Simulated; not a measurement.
# ScAs: response to strain

ScAs is deformed so: equal xx and yy strain of -1 %. What stress and forces result, by LAPW, PAW and all-electron datasets made for the crystal?

Method: DFT LDA, scalar-relativistic.

## Step 1: The starting structure

Symmetry: Fm-3m, No. 225, cubic system. The conventional cell has a = 5.487 Å, b = 5.487 Å, c = 5.487 Å, α = 90.00°, β = 90.00°, γ = 90.00°. Around Sc (site symmetry m-3m) lie 6 As at 2.74 Å. As (site symmetry m-3m) is surrounded by 6 Sc at 2.74 Å.

Coordinates:

```cif
data_structure
_symmetry_space_group_name_H-M 'Fm-3m'
_symmetry_Int_Tables_number 225
_cell_length_a 5.4870
_cell_length_b 5.4870
_cell_length_c 5.4870
_cell_angle_alpha 90.000
_cell_angle_beta 90.000
_cell_angle_gamma 90.000
_cell_volume 165.20
loop_
_atom_site_label
_atom_site_type_symbol
_atom_site_symmetry_multiplicity
_atom_site_Wyckoff_symbol
_atom_site_fract_x
_atom_site_fract_y
_atom_site_fract_z
_atom_site_occupancy
Sc1 Sc 4 a 0.00000 0.00000 0.00000 1
As1 As 4 b 0.50000 0.00000 0.00000 1
```

The file gives the conventional cell by its symmetry; the runs use the cell typed in the input.

Atoms are numbered in the order of the input: Sc1, As2.

## Step 2: After the deformation

Space group Fm-3m before, I4/mmm after.

## Step 3: All-electron LAPW

input.yaml reads:

```yaml
crystal:
  lattice:
    - [0.0, 2.716065, 2.7435]
    - [2.716065, 0.0, 2.7435]
    - [2.716065, 2.716065, 0.0]
  atoms:
    - { symbol: Sc, position: [0.0, 0.0, 0.0] }
    - { symbol: As, position: [0.5, 0.5, 0.5] }
kpoints:
  mp_grid: { grid: [10, 10, 10] }
  band_path:
    path:
      - [0.0, 0.0, 0.0]
      - [0.0, 0.5, 0.5]
      - [0.25, 0.75, 0.5]
      - [0.0, 0.5, 0.0]
      - [0.0, 0.0, 0.0]
      - [0.5, 0.5, 0.0]
      - [0.3725125, 0.6274875, 0.0]
      - [-0.3725125, 0.3725125, 0.0]
      - [0.0, 0.0, 0.0]
    npoints: 5
scf:
  occupations: { method: fermi_dirac, width: 0.03 }
hamiltonian:
  xc: lda
  pseudopotentials: { kind: all_electron, lapw: { basis_error: 0.0005 } }
output:
  forces: true
  stress: true
  eigenvalues: true
```

The run is started by

```bash
> dft run input.yaml --threads 1 --pin off --max-ram 3072MiB --backend cpu --events-out ev --progress --plain --runs-dir out
```

Standard output, cut to the lines that bear on the results:

```text
LAPW: plane waves up to 8.187 Å⁻¹, error target 5.0e-4 eV per atom; small_component_spin mean_spin; Sc in spheres of 1.359 Å, 17 of its electrons in bands, Dirac shells []; As in spheres of 1.357 Å, 23 of its electrons in bands, Dirac shells []
[...]
Pseudopotentials: kind: all_electron
Pseudopotential: Sc, LAPW, valence charge 17, Koelling and Harmon's equation, gaussian nucleus
Pseudopotential: As, LAPW, valence charge 23, Koelling and Harmon's equation, gaussian nucleus
Functional definition: SPW92
[...]
Crystal: 2 atoms, lattice volume = 40.478 Å³
Basis set: ecut = 255.38786256684034 eV, 347 PW (Γ), exchange–correlation at level 2
Bands: 24, of which v1, the nominal top of the filled ones, is band 20 counted from 1 (19 counted from 0)
Symmetry: 16 space group operations
Space group: I4/mmm (ITA 139), of the structure as read, at distance tolerance 3.4e-5 Å
k-points: 102 of 1000
[...]
SCF iter   1: F=—  HF=-82193.604475 eV  |F-HF|=—  |Δ(HF+E_count)|=         —  Δρ=3.33e-2  dr2=8.12e-1  ethr=2.03e-3  ⟨swp⟩=2.0  Hψ=15336  notcnv=0
[...]
the basis was enlarged: its passes take 77.6 KiB over the memory plan, 1 of 1 planned eigensolver slots
[...]
SCF iter   9: F=-82193.331283 eV  HF=-82193.331284 eV  |F-HF|=2.33e-8  |Δ(HF+E_count)|=   3.73e-7  Δρ=6.68e-6  dr2=1.79e-8  ethr=1.45e-9  ⟨swp⟩=2.0  Hψ=7339  notcnv=0
[...]
NSCF: frozen V_eff on 41 k-points
SCF converged after 9 iterations
Free energy (F): -82193.331283 eV
[...]
E sigma→0 (E₀):  -82193.330390 eV
Entropy (-TS):   -0.001788 eV (-0.894 meV/atom)
Fermi energy:    11.467713 eV
[...]
--- Forces (eV/Å), atoms counted from 1 ---
  atom   1  Sc    -0.00000000    -0.00000000    -0.00000000
  atom   2  As     0.00000000    -0.00000000    -0.00000000
[...]
--- Stress (GPa, compression-positive) ---
       -4.268083       0.000000      -0.000000
        0.000000      -4.268083      -0.000000
       -0.000000      -0.000000      -5.749169
  P = ⅓ Tr σ = -4.7618 GPa (-47.618 kbar)
--- Band table (eV; the first three rows and the last of 102) ---
  k-point 0: bands = ["-370.8512", "-370.8460", "-370.8460", "-171.8200", "-115.7384", "-115.7352", "-115.7352", "-37.6019", "-23.3182", "-23.3167", "-23.3003", "-23.3003", "-23.2986", "-16.4832", "-16.4772", "-16.4772", "-0.2734", "12.3186", "12.3636", "12.3742", "12.3742", "12.3787", [...]
[...]
```

Run time: 25 s. Hardware: 1 thread of Arm Neoverse V2, shared host; peak memory 0.47 GiB.

Result: pressure -4.76 GPa; no gap.

## Step 4: PAW on the default files

input.yaml reads:

```yaml
crystal:
  lattice:
    - [0.0, 2.716065, 2.7435]
    - [2.716065, 0.0, 2.7435]
    - [2.716065, 2.716065, 0.0]
  atoms:
    - { symbol: Sc, position: [0.0, 0.0, 0.0] }
    - { symbol: As, position: [0.5, 0.5, 0.5] }
kpoints:
  mp_grid: { grid: [10, 10, 10] }
scf:
  occupations: { method: fermi_dirac, width: 0.03 }
hamiltonian:
  xc: lda
  pseudopotentials: { kind: paw }
output:
  forces: true
  stress: true
  eigenvalues: true
  efg: { contact_densities: true }
  write_density: true
  write_potential: true
  elf: true
  volumetric_format: npy
```

The run is started by

```bash
> dft run input.yaml --threads 1 --pin off --max-ram 3072MiB --backend cpu --events-out ev --progress --plain --runs-dir out
```

Standard output, cut to the lines that bear on the results:

```text
[...]
Pseudopotentials: kind: paw
Pseudopotential: Sc, paw, valence charge 11, recommended cutoff 420 eV (normal)
Pseudopotential: As, paw, valence charge 15, recommended cutoff 420 eV (normal)
Functional definition: SPW92
[...]
Crystal: 2 atoms, lattice volume = 40.478 Å³
Basis set: ecut = 420 eV, 773 PW (Γ)
Bands: 17, of which v1, the nominal top of the filled ones, is band 13 counted from 1 (12 counted from 0)
Symmetry: 16 space group operations
Space group: I4/mmm (ITA 139), of the structure as read, at distance tolerance 3.4e-5 Å
k-points: 102 of 1000
[...]
SCF iter   1: F=—  HF=-6865.585427 eV  |F-HF|=—  |Δ(HF+E_count)|=         —  Δρ=4.67e-3  dr2=4.53e-3  ethr=1.77e-3  ⟨swp⟩=5.1  Hψ=7316  notcnv=0
[...]
SCF iter   6: F=-6865.583949 eV  HF=-6865.583949 eV  |F-HF|=1.96e-9  |Δ(HF+E_count)|=   7.20e-8  Δρ=3.38e-6  dr2=1.82e-9  ethr=3.85e-10  ⟨swp⟩=7.7  Hψ=10599  notcnv=0
[...]
  atom   1  Sc     0.00000000     0.00000000     0.00000000
  atom   2  As     0.00000000    -0.00000000    -0.00000000
[...]
--- Stress (GPa, compression-positive) ---
       -4.276153       0.000000      -0.000000
        0.000000      -4.276153      -0.000000
       -0.000000      -0.000000      -5.755454
  P = ⅓ Tr σ = -4.7693 GPa (-47.693 kbar)
--- PAW observables at the nuclei: V_zz in 10²¹ V/m², potentials from the cell's mean, atoms counted from 1 ---
  atom   1  Sc V_zz =    +0.464896   η = 0.0000   by run symmetry: allowed
            electrostatic potential = -2370.101589 V   contact ρ = 48231.346298 e/Å³
  atom   2  As V_zz =    +0.837106   η = 0.0000   by run symmetry: allowed
            electrostatic potential = -4517.354631 V   contact ρ = 234344.938830 e/Å³
--- Band table (eV; the first three rows and the last of 102) ---
  k-point 0: bands = ["-38.1474", "-23.8780", "-23.8763", "-23.8604", "-23.8604", "-23.8586", "-17.0329", "-17.0270", "-17.0270", "-0.8123", "11.7799", "11.8251", "11.8356", "11.8356", "11.8401", "11.8401", "12.2847"]
[...]
```

Wall time 5.5 s (1 thread of Arm Neoverse V2, shared host); peak memory 0.41 GiB.

Read from it: pressure -4.77 GPa; no gap; Vzz Sc1 0.46 (η = 0.00), As2 0.84 (η = 0.00) (10²¹ V/m²).

The fields are shown in the conventional cell of this run's space group, carried over from its grid by interpolation.

Density in a lattice plane of the grid's cell (edges 3.84 and 5.49 Å, at 0.000 of the third edge), which holds Sc and As.

Ten even steps from '0' (0.05 e/Å³) to '9' (33.84 e/Å³):
```
1110000000000011
1000000000000000
0000000000000000
0000000000000000
0000000000000000
0000000000000000
0000000000000000
1100000000000001
5310000000000013
9620000000000026
5310000000000013
1100000000000001
0000000000000000
0000000000000000
0000000000000000
0000000000000000
0000000000000000
1000000000000000
1110000000000011
2210000000000012
```
Columns run along the first of these edges and rows up along the second, over one cell in 16 and 20 even steps from the bottom left corner. Atoms in the plane (fractional): Sc at (0.00, 0.00), As at (0.00, 0.50).

ELF in the same plane.

Values, 12 rows by 8 columns:
```
0.65 0.68 0.09 0.10 0.19 0.10 0.09 0.68
0.40 0.18 0.05 0.09 0.12 0.09 0.05 0.18
0.46 0.43 0.30 0.14 0.09 0.14 0.30 0.43
0.69 0.69 0.65 0.32 0.12 0.32 0.65 0.69
0.32 0.55 0.69 0.50 0.20 0.50 0.69 0.55
0.28 0.35 0.69 0.56 0.23 0.56 0.69 0.35
0.32 0.55 0.69 0.50 0.20 0.50 0.69 0.55
0.69 0.69 0.65 0.32 0.12 0.32 0.65 0.69
0.46 0.43 0.30 0.14 0.09 0.14 0.30 0.43
0.40 0.18 0.05 0.09 0.12 0.09 0.05 0.18
0.65 0.68 0.09 0.10 0.19 0.10 0.09 0.68
0.00 0.66 0.22 0.11 0.23 0.11 0.22 0.66
```
Columns run along the first of these edges and rows up along the second, over one cell in 8 and 12 even steps from the bottom left corner. Atoms in the plane (fractional): Sc at (0.00, 0.00), As at (0.00, 0.50).

Both are smooth fields of the valence electrons: close to the nuclei they are not physical.

The highest ELF values outside the cores: 0.71 on the As–Sc line, 1.1 Å from As; 0.70 in the shell around As, 1.0 Å from As.

## Step 5: All-electron PAW on datasets made for the crystal

input.yaml: that of step 4 with these lines changed.

```diff
@@ -14,3 +14,3 @@
   xc: lda
-  pseudopotentials: { kind: paw }
+  pseudopotentials: { kind: all_electron, datasets: crystal }
 output:
@@ -20,5 +20 @@
   efg: { contact_densities: true }
-  write_density: true
-  write_potential: true
-  elf: true
-  volumetric_format: npy
```

The run is started by

```bash
> dft run input.yaml --threads 1 --pin off --max-ram 3072MiB --backend cpu --events-out ev --progress --plain --runs-dir out
```

Standard output, cut to the lines that bear on the results:

```text
[...]
Pseudopotentials: kind: all_electron
Pseudopotential: Sc, paw, valence charge 11, recommended cutoff 240 eV (normal), Koelling and Harmon's equation, gaussian nucleus
Pseudopotential: As, paw, valence charge 15, recommended cutoff 240 eV (normal), Koelling and Harmon's equation, gaussian nucleus
Functional definition: SPW92
[...]
Crystal: 2 atoms, lattice volume = 40.478 Å³
Basis set: ecut = 240 eV, 331 PW (Γ)
Bands: 12, of which v1, the nominal top of the filled ones, is band 8 counted from 1 (7 counted from 0)
Symmetry: 16 space group operations
Space group: I4/mmm (ITA 139), of the structure as read, at distance tolerance 3.4e-5 Å
k-points: 102 of 1000
[...]
SCF iter   1: F=—  HF=-82193.637598 eV  |F-HF|=—  |Δ(HF+E_count)|=         —  Δρ=4.35e-2  dr2=1.33e0  ethr=8.70e-3  ⟨swp⟩=2.8  Hψ=6531  notcnv=0
[...]
  atom   1  Sc     0.00000000     0.00000000     0.00000000
  atom   2  As     0.00000000    -0.00000000    -0.00000000
[...]
--- Stress (GPa, compression-positive) ---
       -4.268810       0.000000      -0.000000
        0.000000      -4.268810      -0.000000
       -0.000000      -0.000000      -5.749651
  P = ⅓ Tr σ = -4.7624 GPa (-47.624 kbar)
  It holds what live shells' own plane waves past their cutoff add
--- PAW observables at the nuclei: V_zz in 10²¹ V/m², potentials from the cell's mean, atoms counted from 1 ---
  atom   1  Sc V_zz =    +0.486927   η = 0.0000   by run symmetry: allowed
            electrostatic potential = -2367.062573 V   contact ρ = 48276.323290 e/Å³
  atom   2  As V_zz =    +0.839019   η = 0.0000   by run symmetry: allowed
            electrostatic potential = -4513.825319 V   contact ρ = 234412.125860 e/Å³
--- Band table (eV; the first three rows and the last of 102) ---
  k-point 0: bands = ["-37.6017", "-16.4830", "-16.4771", "-16.4771", "-0.2733", "12.3186", "12.3637", "12.3742", "12.3742", "12.3788"]
[...]
```

Wall time 15 s (1 thread of Arm Neoverse V2, shared host); peak memory 0.68 GiB.

This run gives: pressure -4.76 GPa; no gap; Vzz Sc1 0.49 (η = 0.00), As2 0.84 (η = 0.00) (10²¹ V/m²).

## Step 6: Side by side

Stress (GPa, compression positive):

```
          method     xx     yy     zz    yz    xz    xy
            LAPW  -4.27  -4.27  -5.75  0.00  0.00  0.00
             PAW  -4.28  -4.28  -5.76  0.00  0.00  0.00
crystal datasets  -4.27  -4.27  -5.75  0.00  0.00  0.00
```

```
          method  pressure (GPa)  Vzz Sc1 (10²¹ V/m²)  Vzz As2 (10²¹ V/m²)  SCF cycles, all passes
            LAPW           -4.76                    –                    –                       9
             PAW           -4.77                 0.46                 0.84                       6
crystal datasets           -4.76                 0.49                 0.84                      10
```

## Step 7: Results

```
                                 quantity                                              value
                                 pressure  LAPW -4.76, PAW -4.77, crystal datasets -4.76 GPa
largest shear or deviatoric stress (LAPW)                                           0.99 GPa
```

**Reading.** The largest part of the stress beyond the pressure is 0.99 GPa in size, in the zz component; the atoms are carried along and not relaxed. No run of the undeformed cell stands beside it, so the pressure holds what the given cell had before the change. PAW: stress within 0.01 GPa of LAPW. Crystal datasets: stress within 0.01 GPa of LAPW.
